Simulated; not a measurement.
# MgSe: single points about a listed cell, part 2 of 2

Aim: see how energy, forces, stress and gap of MgSe answer to random distortions, swapped elements, distortions that keep the symmetry. Nothing is relaxed unless a step says so.

DFT PBE, scalar-relativistic, plane waves, PAW. The steps go on from the part before.

## (8) Substitution of an element, cell strained: Se → O, first probe

The COD entry's cell or inner coordinates are ideal or old and differ from later refinements, so a difference from it is no clean test against experiment.

Against the listed cell: O takes all sites of Se, and lengths are scaled by 0.876 as a first guess of the size; strain xx, yy, zz, yz, xz, xy = -1.8, -1.8, -1.8, +0.0, +0.0, +0.0 %.

input.yaml

```yaml
crystal:
  lattice:
    - [0.0, 2.3453628611, 2.3453628611]
    - [2.3453628611, 0.0, 2.3453628611]
    - [2.3453628611, 2.3453628611, 0.0]
  atoms:
    - { symbol: Mg, position: [0.0, 0.0, 0.0] }
    - { symbol: O, position: [0.5, 0.5, 0.5] }
basis:
  ecutwfc: 420
kpoints:
  mp_grid: { grid: [6, 6, 6] }
hamiltonian:
  xc: pbe
scf:
  occupations: { method: gaussian, width: 0.1 }
output:
  forces: true
  stress: true
  eigenvalues: true
```

Launch:

```
$ dft run input.yaml --threads 1 --pin off --max-ram 1331MiB --backend cpu --events-out ev --progress --plain --runs-dir out
```

Log:

```text
Warning: RAYON_NUM_THREADS=1 ignored (pool sized by the plan → 1); use --threads N
Engine: dft, aarch64-unknown-linux-gnu
Pseudopotentials: kind: paw
Pseudopotential: Mg, paw, valence charge 10, recommended cutoff 420 eV (normal), Mg.paw
Pseudopotential: O, paw, valence charge 6, recommended cutoff 420 eV (normal), O.paw
Functional definition: PBE
  parameter kappa = 0.804
  parameter beta = 0.06672455060314922
  exchange = pbe_x(kappa = kappa, mu = beta*pi^2/3)
  correlation = pbe_c(beta = beta)
Crystal: 2 atoms, lattice volume = 25.802 Å³
Basis set: ecut = 420 eV, 531 PW (Γ), exchange–correlation on 48×48×48 points (8 copies of the dense FFT grid, shifted against one another)
Bands: 12, of which v1, the nominal top of the filled ones, is band 8 counted from 1 (7 counted from 0)
Symmetry: 48 space group operations
Space group: Fm-3m (ITA 225), of the structure as read, at distance tolerance 3.0e-5 Å
k-points: 16 of 216
Non-local potential: Mg, projectors of the file, l = 0: 3, l = 1: 2, l = 2: 1
Non-local potential: O, projectors of the file, l = 0: 2, l = 1: 2, l = 2: 1
PAW form: soft (Blöchl's): semilocal exchange-correlation on the pseudo side does not see the compensation charge
PAW one-centre angular grid: Mg, 110 points (default); XC on 64 Gauss nodes
PAW one-centre angular grid: O, 110 points (default); XC on 64 Gauss nodes
Initial density: superposition of atomic densities (neutral atoms: chi_scale 0, normalization atom), corrected by the library's trained network
Initial wavefunctions: pseudopotential atomic-orbital guess
Functional: x = pbe(κ = 0.804, μ = 0.2195149727645171), c = pbe(β = 0.06672455060314922)
SCF iter   1: F=—  HF=-2493.508970 eV  |F-HF|=—  |Δ(HF+E_count)|=         —  Δρ=9.90e-4  dr2=2.65e-4  ethr=1.77e-3  ⟨swp⟩=5.5  Hψ=1089  notcnv=0
preconditioner: auto → none  [insulator: Δε(μ)=2.186 eV  Ē_g=15.158 eV  σ=0.100 eV  W_gap=1.00  n_scr=8 (ndim 8)  ℏωp=20.7 eV  f_vac=0.000  D(μ)=0.00/eV (n_scr^D=0)  ε∞_Penn≈2.9]
SCF iter   2: F=—  HF=-2493.508694 eV  |F-HF|=—  |Δ(HF+E_count)|=   2.76e-4  Δρ=8.42e-4  dr2=1.13e-4  ethr=1.66e-6  ⟨swp⟩=3.4  Hψ=482  notcnv=0
SCF iter   3: F=—  HF=-2493.508698 eV  |F-HF|=—  |Δ(HF+E_count)|=   3.38e-6  Δρ=4.50e-4  dr2=3.02e-5  ethr=7.06e-7  ⟨swp⟩=1.0  Hψ=192  notcnv=0
SCF iter   4: F=—  HF=-2493.508741 eV  |F-HF|=—  |Δ(HF+E_count)|=   4.29e-5  Δρ=1.25e-4  dr2=3.65e-6  ethr=1.89e-7  ⟨swp⟩=2.0  Hψ=250  notcnv=0
SCF iter   5: F=—  HF=-2493.508740 eV  |F-HF|=—  |Δ(HF+E_count)|=   2.12e-7  Δρ=7.20e-5  dr2=1.25e-6  ethr=2.28e-8  ⟨swp⟩=1.0  Hψ=192  notcnv=0
SCF iter   6: F=—  HF=-2493.508740 eV  |F-HF|=—  |Δ(HF+E_count)|=   1.89e-7  Δρ=4.29e-5  dr2=4.49e-7  ethr=7.82e-9  ⟨swp⟩=1.0  Hψ=192  notcnv=0
SCF iter   7: F=-2493.508740 eV  HF=-2493.508740 eV  |F-HF|=6.11e-8  |Δ(HF+E_count)|=   9.26e-8  Δρ=1.69e-5  dr2=7.10e-8  ethr=6.25e-10  ⟨swp⟩=3.0  Hψ=640  notcnv=0
SCF 1 converged in 7 iterations: F = -2493.508740 eV  dr2 = 7.10e-8
SCF converged after 7 iterations
Free energy (F): -2493.508740 eV
Harris-Foulkes:  -2493.508740 eV  (|F-HF|=6.11e-8)
Internal energy: -2493.508740 eV  (E = F + TS)
E sigma→0 (E₀):  -2493.508740 eV
Fermi energy:    5.832563 eV
--- Per-component energies (eV) ---
  E_band       = -352.396834
  E_kinetic    = 248.059903
  E_local      = -1798.996490  (includes V_loc(G=0)·N_el)
  E_nonlocal   = 142.439260
  E_hartree    = 625.922300
  E_xc         = -102.643527
  E_vxc        = -131.318698  (∫ρ·V_xc dr)
  E_paw        = -450.498931  (= ΣΔE_a)
  E_vpaw       = -64.423064  (= ΣTr[D̂ρ^β])
  E_aug_tail   = 0.002394  (compensation charges beyond the density's cutoff)
  E_ewald      = -1157.793648
  E_smearing   = -0.000000  (= −TS)
  E_closure    = -0.000000  (closes the sum)
  Σ components = -2493.508740   (vs F -2493.508740, Δ=0.00e0)
--- Forces (eV/Å), atoms counted from 1 ---
  atom   1  Mg    -0.00000000     0.00000000    -0.00000000
  atom   2  O      0.00000000    -0.00000000    -0.00000000
  max |Σ_I F_I| component: 1.95e-29 eV/Å
--- Stress (GPa, compression-positive) ---
      -24.049317      -0.000000      -0.000000
       -0.000000     -24.049317      -0.000000
        0.000000      -0.000000     -24.049317
  P = ⅓ Tr σ = -24.0493 GPa (-240.493 kbar)
--- Band table (eV; the first three rows and the last of 16) ---
  k-point 0: bands = ["-68.8433", "-35.5869", "-35.5869", "-35.5869", "-11.1872", "4.7345", "4.7345", "4.7345", "6.9256", "18.6836", "18.6836", "18.6836"]
  k-point 1: bands = ["-68.8429", "-35.5923", "-35.5876", "-35.5876", "-11.0354", "3.4373", "4.6363", "4.6363", "8.3575", "16.4186", "18.8843", "18.8843"]
  k-point 2: bands = ["-68.8421", "-35.6029", "-35.5889", "-35.5889", "-10.7107", "1.9403", "4.4502", "4.4502", "10.1113", "14.5195", "18.3636", "18.3636"]
  k-point 15: bands = ["-68.8412", "-35.6030", "-35.5974", "-35.5948", "-10.3824", "2.2314", "3.1863", "3.5417", "12.8141", "13.8801", "14.5566", "17.2821"]
```

It took 1.1 s on 1 thread of an Arm CPU, shared host; peak memory 0.28 GiB.

## (9) One element swapped, cell strained: Se → O

Edit input.yaml of step 8 so:

```diff
@@ -11,3 +11,3 @@
 kpoints:
-  mp_grid: { grid: [6, 6, 6] }
+  mp_grid: { grid: [10, 10, 10] }
 hamiltonian:
@@ -15,3 +15,3 @@
 scf:
-  occupations: { method: gaussian, width: 0.1 }
+  occupations: { method: gaussian, width: 0.02 }
 output:
```

Launch:

```
$ dft run input.yaml --threads 1 --pin off --max-ram 1331MiB --backend cpu --events-out ev --progress --plain --runs-dir out
```

Log:

```text
Warning: RAYON_NUM_THREADS=1 ignored (pool sized by the plan → 1); use --threads N
[... 9 set-up lines as earlier in the session ...]
Crystal: 2 atoms, lattice volume = 25.802 Å³
Basis set: ecut = 420 eV, 531 PW (Γ), exchange–correlation on 48×48×48 points (8 copies of the dense FFT grid, shifted against one another)
Bands: 12, of which v1, the nominal top of the filled ones, is band 8 counted from 1 (7 counted from 0)
[... 2 set-up lines as earlier in the session ...]
k-points: 47 of 1000
[... 8 set-up lines as earlier in the session ...]
SCF iter   1: F=—  HF=-2493.509693 eV  |F-HF|=—  |Δ(HF+E_count)|=         —  Δρ=9.45e-4  dr2=2.37e-4  ethr=1.77e-3  ⟨swp⟩=6.1  Hψ=3374  notcnv=0
preconditioner: auto → none  [insulator: Δε(μ)=2.186 eV  Ē_g=15.146 eV  σ=0.020 eV  W_gap=1.00  n_scr=8 (ndim 8)  ℏωp=20.7 eV  f_vac=0.000  D(μ)=0.00/eV (n_scr^D=0)  ε∞_Penn≈2.9]
SCF iter   2: F=—  HF=-2493.509364 eV  |F-HF|=—  |Δ(HF+E_count)|=   3.29e-4  Δρ=8.80e-4  dr2=1.29e-4  ethr=1.48e-6  ⟨swp⟩=3.6  Hψ=1522  notcnv=0
SCF iter   3: F=—  HF=-2493.509363 eV  |F-HF|=—  |Δ(HF+E_count)|=   1.18e-6  Δρ=4.92e-4  dr2=3.84e-5  ethr=8.08e-7  ⟨swp⟩=1.0  Hψ=564  notcnv=0
SCF iter   4: F=—  HF=-2493.509407 eV  |F-HF|=—  |Δ(HF+E_count)|=   4.39e-5  Δρ=1.44e-4  dr2=4.75e-6  ethr=2.40e-7  ⟨swp⟩=2.0  Hψ=737  notcnv=0
SCF iter   5: F=—  HF=-2493.509407 eV  |F-HF|=—  |Δ(HF+E_count)|=   3.34e-7  Δρ=8.23e-5  dr2=1.62e-6  ethr=2.97e-8  ⟨swp⟩=1.0  Hψ=564  notcnv=0
SCF iter   6: F=—  HF=-2493.509407 eV  |F-HF|=—  |Δ(HF+E_count)|=   2.42e-7  Δρ=4.90e-5  dr2=5.85e-7  ethr=1.01e-8  ⟨swp⟩=1.0  Hψ=564  notcnv=0
SCF iter   7: F=—  HF=-2493.509406 eV  |F-HF|=—  |Δ(HF+E_count)|=   1.09e-7  Δρ=2.38e-5  dr2=1.39e-7  ethr=3.66e-9  ⟨swp⟩=1.0  Hψ=566  notcnv=0
SCF iter   8: F=-2493.509406 eV  HF=-2493.509406 eV  |F-HF|=4.20e-9  |Δ(HF+E_count)|=   3.20e-8  Δρ=4.45e-6  dr2=4.91e-9  ethr=6.25e-10  ⟨swp⟩=4.0  Hψ=1494  notcnv=0
SCF 1 converged in 8 iterations: F = -2493.509406 eV  dr2 = 4.91e-9
SCF converged after 8 iterations
Free energy (F): -2493.509406 eV
Harris-Foulkes:  -2493.509406 eV  (|F-HF|=4.20e-9)
Internal energy: -2493.509406 eV  (E = F + TS)
E sigma→0 (E₀):  -2493.509406 eV
Fermi energy:    5.829241 eV
--- Per-component energies (eV) ---
  E_band       = -352.401064
  E_kinetic    = 248.054891
  E_local      = -1798.985970  (includes V_loc(G=0)·N_el)
  E_nonlocal   = 142.438362
  E_hartree    = 625.914445
  E_xc         = -102.643565
  E_vxc        = -131.318788  (∫ρ·V_xc dr)
  E_paw        = -450.496315  (= ΣΔE_a)
  E_vpaw       = -64.419652  (= ΣTr[D̂ρ^β])
  E_aug_tail   = 0.002394  (compensation charges beyond the density's cutoff)
  E_ewald      = -1157.793648
  E_smearing   = -0.000000  (= −TS)
  E_closure    = -0.000000  (closes the sum)
  Σ components = -2493.509406   (vs F -2493.509406, Δ=0.00e0)
--- Forces (eV/Å), atoms counted from 1 ---
  atom   1  Mg    -0.00000000     0.00000000    -0.00000000
  atom   2  O      0.00000000     0.00000000     0.00000000
  max |Σ_I F_I| component: 1.33e-29 eV/Å
--- Stress (GPa, compression-positive) ---
      -24.037975       0.000000       0.000000
        0.000000     -24.037975       0.000000
        0.000000      -0.000000     -24.037975
  P = ⅓ Tr σ = -24.0380 GPa (-240.380 kbar)
--- Band table (eV; the first three rows and the last of 47) ---
  k-point 0: bands = ["-68.8426", "-35.5862", "-35.5862", "-35.5862", "-11.1885", "4.7332", "4.7332", "4.7332", "6.9251", "18.6833", "18.6833", "18.6833"]
  k-point 1: bands = ["-68.8424", "-35.5883", "-35.5865", "-35.5865", "-11.1312", "4.1178", "4.6952", "4.6952", "7.5918", "17.5042", "18.7989", "18.7989"]
  k-point 2: bands = ["-68.8420", "-35.5936", "-35.5871", "-35.5871", "-10.9770", "3.0955", "4.5984", "4.5984", "8.7488", "15.9305", "18.8613", "18.8613"]
  k-point 46: bands = ["-68.8405", "-35.6012", "-35.5978", "-35.5942", "-10.3803", "2.3941", "2.9815", "3.4928", "13.1518", "14.0446", "14.4558", "16.8176"]
```

Run time: 1.8 s. Hardware: 1 thread of an Arm CPU, shared host; peak memory 0.29 GiB.

## (10) A further run, with the input changed

Edit input.yaml of step 9 so:

```diff
@@ -10,2 +10,3 @@
   ecutwfc: 420
+  ecutrho_ratio: 2
 kpoints:
@@ -16,5 +17,6 @@
   occupations: { method: gaussian, width: 0.02 }
+  max_iter: 50
 output:
   forces: true
+  eigenvalues: true
   stress: true
-  eigenvalues: true
```

Launch:

```
$ dft run input.yaml --threads 1 --pin off --max-ram 1331MiB --backend cpu --events-out ev --progress --plain --runs-dir out
```

Log:

```text
Warning: basis.ecutrho_ratio = 2 (ecutrho = 840 eV) is below the records' recommended 1680 eV
settings of this run that can trade accuracy for cost: basis.ecutrho_ratio < 4. Do not mix this run's numbers with those of runs without the same settings; the input reference describes each key
Warning: RAYON_NUM_THREADS=1 ignored (pool sized by the plan → 1); use --threads N
[... 9 set-up lines as earlier in the session ...]
Crystal: 2 atoms, lattice volume = 25.802 Å³
Basis set: ecut = 420 eV, 531 PW (Γ), exchange–correlation on 40×40×40 points (8 copies of the dense FFT grid, shifted against one another)
Bands: 12, of which v1, the nominal top of the filled ones, is band 8 counted from 1 (7 counted from 0)
[... 2 set-up lines as earlier in the session ...]
k-points: 47 of 1000
[... 8 set-up lines as earlier in the session ...]
SCF iter   1: F=—  HF=-2493.516496 eV  |F-HF|=—  |Δ(HF+E_count)|=         —  Δρ=1.07e-3  dr2=3.15e-4  ethr=1.77e-3  ⟨swp⟩=6.1  Hψ=3372  notcnv=0
preconditioner: auto → none  [insulator: Δε(μ)=2.190 eV  Ē_g=15.149 eV  σ=0.020 eV  W_gap=1.00  n_scr=8 (ndim 8)  ℏωp=20.7 eV  f_vac=0.000  D(μ)=0.00/eV (n_scr^D=0)  ε∞_Penn≈2.9]
SCF iter   2: F=—  HF=-2493.516121 eV  |F-HF|=—  |Δ(HF+E_count)|=   3.75e-4  Δρ=8.21e-4  dr2=1.12e-4  ethr=1.97e-6  ⟨swp⟩=3.2  Hψ=1487  notcnv=0
SCF iter   3: F=—  HF=-2493.516119 eV  |F-HF|=—  |Δ(HF+E_count)|=   2.44e-6  Δρ=4.28e-4  dr2=2.86e-5  ethr=6.98e-7  ⟨swp⟩=1.0  Hψ=564  notcnv=0
SCF iter   4: F=—  HF=-2493.515898 eV  |F-HF|=—  |Δ(HF+E_count)|=   2.21e-4  Δρ=1.32e-4  dr2=3.99e-6  ethr=1.79e-7  ⟨swp⟩=2.0  Hψ=739  notcnv=0
SCF iter   5: F=—  HF=-2493.515897 eV  |F-HF|=—  |Δ(HF+E_count)|=   3.64e-7  Δρ=7.61e-5  dr2=1.38e-6  ethr=2.50e-8  ⟨swp⟩=1.0  Hψ=564  notcnv=0
SCF iter   6: F=—  HF=-2493.515897 eV  |F-HF|=—  |Δ(HF+E_count)|=   2.05e-7  Δρ=4.58e-5  dr2=5.09e-7  ethr=8.64e-9  ⟨swp⟩=1.0  Hψ=564  notcnv=0
SCF iter   7: F=—  HF=-2493.515897 eV  |F-HF|=—  |Δ(HF+E_count)|=   9.14e-8  Δρ=2.34e-5  dr2=1.34e-7  ethr=3.18e-9  ⟨swp⟩=1.0  Hψ=565  notcnv=0
SCF iter   8: F=-2493.515897 eV  HF=-2493.515897 eV  |F-HF|=5.25e-9  |Δ(HF+E_count)|=   3.06e-8  Δρ=4.98e-6  dr2=6.12e-9  ethr=6.25e-10  ⟨swp⟩=4.0  Hψ=1486  notcnv=0
SCF 1 converged in 8 iterations: F = -2493.515897 eV  dr2 = 6.12e-9
SCF converged after 8 iterations
Free energy (F): -2493.515897 eV
Harris-Foulkes:  -2493.515897 eV  (|F-HF|=5.25e-9)
Internal energy: -2493.515897 eV  (E = F + TS)
E sigma→0 (E₀):  -2493.515897 eV
Fermi energy:    5.831603 eV
--- Per-component energies (eV) ---
  E_band       = -352.395237
  E_kinetic    = 248.044489
  E_local      = -1799.021228  (includes V_loc(G=0)·N_el)
  E_nonlocal   = 142.460854
  E_hartree    = 625.927037
  E_xc         = -102.639662
  E_vxc        = -131.312272  (∫ρ·V_xc dr)
  E_paw        = -450.506603  (= ΣΔE_a)
  E_vpaw       = -64.432685  (= ΣTr[D̂ρ^β])
  E_aug_tail   = 0.012864  (compensation charges beyond the density's cutoff)
  E_ewald      = -1157.793648
  E_smearing   = -0.000000  (= −TS)
  E_closure    = 0.000000  (closes the sum)
  Σ components = -2493.515897   (vs F -2493.515897, Δ=0.00e0)
--- Forces (eV/Å), atoms counted from 1 ---
  atom   1  Mg     0.00000000     0.00000000     0.00000000
  atom   2  O      0.00000000     0.00000000     0.00000000
  max |Σ_I F_I| component: 1.45e-24 eV/Å
--- Stress (GPa, compression-positive) ---
      -23.588242      -0.000000       0.000000
       -0.000000     -23.588242      -0.000000
       -0.000000       0.000000     -23.588242
  P = ⅓ Tr σ = -23.5882 GPa (-235.882 kbar)
--- Band table (eV; the first three rows and the last of 47) ---
  k-point 0: bands = ["-68.8437", "-35.5872", "-35.5872", "-35.5872", "-11.1855", "4.7340", "4.7340", "4.7340", "6.9290", "18.6873", "18.6873", "18.6873"]
  k-point 1: bands = ["-68.8435", "-35.5892", "-35.5874", "-35.5874", "-11.1282", "4.1191", "4.6961", "4.6961", "7.5953", "17.5078", "18.8028", "18.8028"]
  k-point 2: bands = ["-68.8431", "-35.5945", "-35.5881", "-35.5881", "-10.9739", "3.0971", "4.5993", "4.5993", "8.7521", "15.9339", "18.8647", "18.8647"]
  k-point 46: bands = ["-68.8416", "-35.6022", "-35.5987", "-35.5951", "-10.3772", "2.3956", "2.9829", "3.4940", "13.1539", "14.0478", "14.4589", "16.8207"]
settings of this run that can trade accuracy for cost: basis.ecutrho_ratio < 4. Do not mix this run's numbers with those of runs without the same settings; the input reference describes each key
```

Wall time 2.5 s (1 thread of an Arm CPU, shared host); peak memory 0.28 GiB.

## (11) Checking the result

The run converged and reported no error, with warnings (cutoff below recommended). Its log warns: «basis.ecutrho_ratio = 2 (ecutrho = 840 eV) is below the records' recommended 1680 eV»

Look at the input: basis.ecutrho_ratio is 2. The density grid can't hold the products of the orbitals.

The way back: delete basis.ecutrho_ratio (the default then holds).

| run | ending | energy change | pressure (GPa) | gap (eV) | force (eV/Å) | cycles | time |
| --- | --- | --- | --- | --- | --- | --- | --- |
| step 9 | converged | 0 | -24.0 | 2.19 | 0.00 | 8 | 1.8 s |
| altered | converged | -3.2 meV/atom | -23.6 | 2.19 | 0.00 | 8 | 2.5 s |

Changing the numerical grids moves the energy by -3.2 meV/atom, and the pressure goes from -24.0 to -23.6 GPa. The log warns that the cutoff is under what these potentials recommend, so the shift holds truncation error.

## (12) A change within the space group

Against the listed cell: strain xx, yy, zz, yz, xz, xy = +0.7, +0.7, +0.7, +0.0, +0.0, +0.0 %.

input.yaml

```yaml
crystal:
  lattice:
    - [0.0, 2.74365183, 2.74365183]
    - [2.74365183, 0.0, 2.74365183]
    - [2.74365183, 2.74365183, 0.0]
  atoms:
    - { symbol: Mg, position: [0.0, 0.0, 0.0] }
    - { symbol: Se, position: [0.5, 0.5, 0.5] }
basis:
  ecutwfc: 420
kpoints:
  mp_grid: { grid: [8, 8, 8] }
hamiltonian:
  xc: pbe
scf:
  occupations: { method: gaussian, width: 0.02 }
output:
  forces: true
  stress: true
  eigenvalues: true
```

Launch:

```
$ dft run input.yaml --threads 1 --pin off --max-ram 1331MiB --backend cpu --events-out ev --progress --plain --runs-dir out
```

Log:

```text
Warning: RAYON_NUM_THREADS=1 ignored (pool sized by the plan → 1); use --threads N
[... 9 set-up lines as earlier in the session ...]
Crystal: 2 atoms, lattice volume = 41.306 Å³
Basis set: ecut = 420 eV, 869 PW (Γ), exchange–correlation on 54×54×54 points (8 copies of the dense FFT grid, shifted against one another)
Bands: 17, of which v1, the nominal top of the filled ones, is band 13 counted from 1 (12 counted from 0)
[... 2 set-up lines as earlier in the session ...]
k-points: 29 of 512
[... 8 set-up lines as earlier in the session ...]
SCF iter   1: F=—  HF=-7395.362483 eV  |F-HF|=—  |Δ(HF+E_count)|=         —  Δρ=6.92e-4  dr2=2.29e-4  ethr=1.77e-3  ⟨swp⟩=6.0  Hψ=2378  notcnv=0
preconditioner: auto → none  [insulator: Δε(μ)=1.771 eV  Ē_g=11.155 eV  σ=0.020 eV  W_gap=1.00  n_scr=14 (ndim 8)  ℏωp=16.3 eV  f_vac=0.000  D(μ)=0.00/eV (n_scr^D=0)  ε∞_Penn≈3.1]
SCF iter   2: F=—  HF=-7395.362314 eV  |F-HF|=—  |Δ(HF+E_count)|=   1.69e-4  Δρ=5.54e-4  dr2=2.05e-4  ethr=8.81e-7  ⟨swp⟩=2.8  Hψ=1142  notcnv=0
SCF iter   3: F=—  HF=-7395.362291 eV  |F-HF|=—  |Δ(HF+E_count)|=   2.34e-5  Δρ=2.72e-4  dr2=3.57e-5  ethr=7.88e-7  ⟨swp⟩=2.0  Hψ=719  notcnv=0
SCF iter   4: F=—  HF=-7395.362291 eV  |F-HF|=—  |Δ(HF+E_count)|=   3.24e-8  Δρ=1.07e-4  dr2=5.72e-6  ethr=1.37e-7  ⟨swp⟩=2.0  Hψ=807  notcnv=0
SCF iter   5: F=—  HF=-7395.362289 eV  |F-HF|=—  |Δ(HF+E_count)|=   1.63e-6  Δρ=3.24e-5  dr2=5.85e-7  ethr=2.20e-8  ⟨swp⟩=2.0  Hψ=576  notcnv=0
SCF iter   6: F=-7395.362289 eV  HF=-7395.362289 eV  |F-HF|=5.31e-8  |Δ(HF+E_count)|=   2.05e-7  Δρ=9.37e-6  dr2=5.96e-8  ethr=3.85e-10  ⟨swp⟩=3.0  Hψ=1840  notcnv=0
SCF 1 converged in 6 iterations: F = -7395.362289 eV  dr2 = 5.96e-8
SCF converged after 6 iterations
Free energy (F): -7395.362289 eV
Harris-Foulkes:  -7395.362289 eV  (|F-HF|=5.31e-8)
Internal energy: -7395.362289 eV  (E = F + TS)
E sigma→0 (E₀):  -7395.362289 eV
Fermi energy:    8.405319 eV
--- Per-component energies (eV) ---
  E_band       = -706.823084
  E_kinetic    = 196.597013
  E_local      = -3850.779960  (includes V_loc(G=0)·N_el)
  E_nonlocal   = -501.464392
  E_hartree    = 1697.598442
  E_xc         = -134.616642
  E_vxc        = -137.503234  (∫ρ·V_xc dr)
  E_paw        = -2203.548602  (= ΣΔE_a)
  E_vpaw       = 191.141114  (= ΣTr[D̂ρ^β])
  E_aug_tail   = -0.000594  (compensation charges beyond the density's cutoff)
  E_ewald      = -2599.147556
  E_smearing   = -0.000000  (= −TS)
  E_closure    = -0.000000  (closes the sum)
  Σ components = -7395.362289   (vs F -7395.362289, Δ=0.00e0)
--- Forces (eV/Å), atoms counted from 1 ---
  atom   1  Mg    -0.00000000     0.00000000     0.00000000
  atom   2  Se     0.00000000    -0.00000000    -0.00000000
  max |Σ_I F_I| component: 1.89e-29 eV/Å
--- Stress (GPa, compression-positive) ---
        0.712283       0.000000       0.000000
       -0.000000       0.712283       0.000000
        0.000000       0.000000       0.712283
  P = ⅓ Tr σ = 0.7123 GPa (7.123 kbar)
--- Band table (eV; the first three rows and the last of 29) ---
  k-point 0: bands = ["-67.8655", "-38.6715", "-38.6715", "-38.6656", "-38.6656", "-38.6656", "-34.6180", "-34.6180", "-34.6180", "-5.3271", "7.5096", "7.5096", "7.5096", "9.9852", "14.9399", "14.9399", "14.9399"]
  k-point 1: bands = ["-67.8654", "-38.6715", "-38.6715", "-38.6656", "-38.6656", "-38.6656", "-34.6184", "-34.6180", "-34.6180", "-5.1984", "6.3072", "7.4129", "7.4129", "10.9565", "14.6104", "15.1546", "15.1546"]
  k-point 2: bands = ["-67.8654", "-38.6716", "-38.6716", "-38.6655", "-38.6654", "-38.6654", "-34.6195", "-34.6180", "-34.6180", "-4.8546", "4.5525", "7.2029", "7.2029", "11.5742", "14.5712", "14.5712", "15.1820"]
  k-point 28: bands = ["-67.8653", "-38.6716", "-38.6715", "-38.6654", "-38.6654", "-38.6650", "-34.6200", "-34.6200", "-34.6190", "-3.9135", "4.2871", "4.2871", "5.0216", "11.9878", "14.4387", "15.0567", "15.0567"]
```

Wall time 2.4 s (1 thread of an Arm CPU, shared host); peak memory 0.31 GiB.

## (13) Results

The summary covers parts 1 to 2.

| step | case | energy (meV/atom) | pressure (GPa) | largest force (eV/Å) | gap on the mesh (eV) |
| --- | --- | --- | --- | --- | --- |
| 2 | a random distortion, cell strained | +0.0 | -2.3 | 0.32 | 1.46 |
| 6 | a change within the space group | -39.3 | -0.3 | 0.00 | 1.76 |
| 7 | a distortion that keeps the symmetry | -24.9 | -3.3 | 0.00 | 1.67 |
| 9 | one element swapped, cell strained: Se → O | n/a | -24.0 | 0.00 | 2.19 |
| 12 | a change within the space group | -38.8 | 0.7 | 0.00 | 1.79 |

Energies are counted from step 2, with the smearing taken to zero. Other atoms or functionals have another zero of energy (n/a). 

What this shows: Among the distorted cells of the listed formula and level the largest force, 0.32 eV/Å, comes in step 2, shared by 2 atoms. Among the distorted cells of the listed formula and level the gap runs from 1.46 eV to 1.79 eV.

The gaps are Kohn-Sham values of a semilocal functional, not quasiparticle or optical gaps. Such gaps usually fall short of the measured ones.
